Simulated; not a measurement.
Debugging an equation of state with a fit of K3Cd, space group I4/mmm (unnamed code's Python interface).

Script `k3cd_eos.py`:
```python
from dataclasses import dataclass

import dft as az
import numpy as np
from scipy.optimize import curve_fit


@dataclass
class Options:
    xc: str = 'PBEsol'
    occupations: str = 'Fermi-Dirac'
    smearing_width: float = 0.05
    cutoff_ev: int = 510
    tolerance: float = 1e-10
    max_scf: int = 65
    kmesh: tuple[int, ...] = (8, 8, 8)


settings = Options()

vectors0 = np.array([
    [-1.933821, 1.933821, 2.843053],
    [1.933821, -1.933821, 2.843053],
    [1.933821, 1.933821, -2.843053],
])
sites = [
    ('K', (0.75, 0.25, 0.5)),
    ('K', (0.25, 0.75, 0.5)),
    ('K', (0.5, 0.5, 0.0)),
    ('Cd', (0.0, 0.0, 0.0)),
]


def crystal_on(cell):
    crystal = az.Crystal(lattice=az.Lattice.of(cell))
    for symbol, position in sites:
        crystal = crystal.atom(symbol, position)
    return crystal

def vinet(v, e0, v0, b0, b1):
    eta = (v / v0) ** (1 / 3)
    return e0 + 2 * b0 * v0 / (b1 - 1) ** 2 * (2 - (5 + 3 * b1 * (eta - 1) - 3 * eta) * np.exp(-1.5 * (b1 - 1) * (eta - 1)))

volumes, energies, pressures = [], [], []
for scale in np.linspace(0.9, 1.1, 9):
    cell = vectors0 * scale ** (1 / 3)
    base = (
        crystal_on(cell).calculation()
        .functional(settings.xc)
        .occupations(settings.occupations, width=settings.smearing_width)
        .basis(settings.cutoff_ev)
        .scf(tolerance=settings.tolerance, max_iterations=settings.max_scf)
        .kpoints(*settings.kmesh)
        .stress()
    )
    rep = base.run(threads=1, backend='cpu').report
    volumes.append(abs(np.linalg.det(cell)) / len(sites))
    energies.append(rep['free_energy_ev'] / len(sites))
    pressures.append(np.trace(rep['stress_gpa']) / 3)
    print(f'V = {volumes[-1]:8.4f} A^3/atom  F = {energies[-1]:.5f} eV/atom  P = {pressures[-1]:8.3f} GPa')

guess = (min(energies), volumes[int(np.argmin(energies))], 0.5, 4.5)
(e0, v0, b0, b1), _ = curve_fit(vinet, np.array(volumes), np.array(energies), p0=guess, maxfev=20000)
print(f'Vinet fit: V0 = {v0:.4f} A^3/atom, B0 = {160.21766 * b0:.1f} GPa, B1 = {b1:.2f}')
print('largest residual', round(1000 * float(np.abs(vinet(np.array(volumes), e0, v0, b0, b1) - energies).max()), 3), 'meV/atom')
```

```console
$ python k3cd_eos.py
V =   9.5689 A^3/atom  F = -3175.88160 eV/atom  P =  243.514 GPa
V =   9.8347 A^3/atom  F = -3176.27017 eV/atom  P =  225.273 GPa
V =  10.1005 A^3/atom  F = -3176.63009 eV/atom  P =  208.869 GPa
V =  10.3663 A^3/atom  F = -3176.96395 eV/atom  P =  193.838 GPa
V =  10.6321 A^3/atom  F = -3177.27397 eV/atom  P =  180.120 GPa
V =  10.8979 A^3/atom  F = -3177.56232 eV/atom  P =  167.720 GPa
V =  11.1637 A^3/atom  F = -3177.83111 eV/atom  P =  156.493 GPa
V =  11.4295 A^3/atom  F = -3178.08213 eV/atom  P =  146.290 GPa
V =  11.6953 A^3/atom  F = -3178.31702 eV/atom  P =  137.026 GPa
Vinet fit: V0 = 16.1902 A^3/atom, B0 = 347.8 GPa, B1 = 1.02
largest residual 2.929 meV/atom
```

No error stopped it. What is wrong with the input all the same?

The fault: the cell is far too small. The change:

```diff
--- before
+++ after
@@ -15,3 +15,3 @@
     max_scf: int = 65
-    kmesh: tuple[int, ...] = (8, 8, 8)
+    kmesh: tuple[int, ...] = (5, 5, 5)
 
@@ -21,5 +21,5 @@
 vectors0 = np.array([
-    [-1.933821, 1.933821, 2.843053],
-    [1.933821, -1.933821, 2.843053],
-    [1.933821, 1.933821, -2.843053],
+    [-3.223035, 3.223035, 4.738421],
+    [3.223035, -3.223035, 4.738421],
+    [3.223035, 3.223035, -4.738421],
 ])
```

With that change:

```console
$ python k3cd_eos.py
V =  44.3003 A^3/atom  F = -3182.96011 eV/atom  P =    0.510 GPa
V =  45.5308 A^3/atom  F = -3182.96321 eV/atom  P =    0.303 GPa
V =  46.7614 A^3/atom  F = -3182.96483 eV/atom  P =    0.123 GPa
V =  47.9919 A^3/atom  F = -3182.96516 eV/atom  P =   -0.034 GPa
V =  49.2225 A^3/atom  F = -3182.96437 eV/atom  P =   -0.170 GPa
V =  50.4531 A^3/atom  F = -3182.96259 eV/atom  P =   -0.290 GPa
V =  51.6836 A^3/atom  F = -3182.95996 eV/atom  P =   -0.394 GPa
V =  52.9142 A^3/atom  F = -3182.95658 eV/atom  P =   -0.484 GPa
V =  54.1448 A^3/atom  F = -3182.95255 eV/atom  P =   -0.563 GPa
Vinet fit: V0 = 47.7156 A^3/atom, B0 = 5.9 GPa, B1 = 4.27
largest residual 0.001 meV/atom
```

Absolute energies stand on the zero of these potentials, so only differences at equal settings mean something. Shape and fractional positions are held along the curve, so the bulk modulus is an upper value where they are free to relax, by a factor of two or more in layered or hydrogen-bonded cells. For a metal this k-point mesh is coarse: on a finer one energies can move by several to tens of meV an atom and pressures by half a GPa or more, differences at one mesh by less. Pressure is positive in compression. This cell is a computed structure, which may not be the phase found in nature. The whole script took 58 s on 1 thread of Arm Neoverse V1 (shared host), peak memory 0.59 GiB.
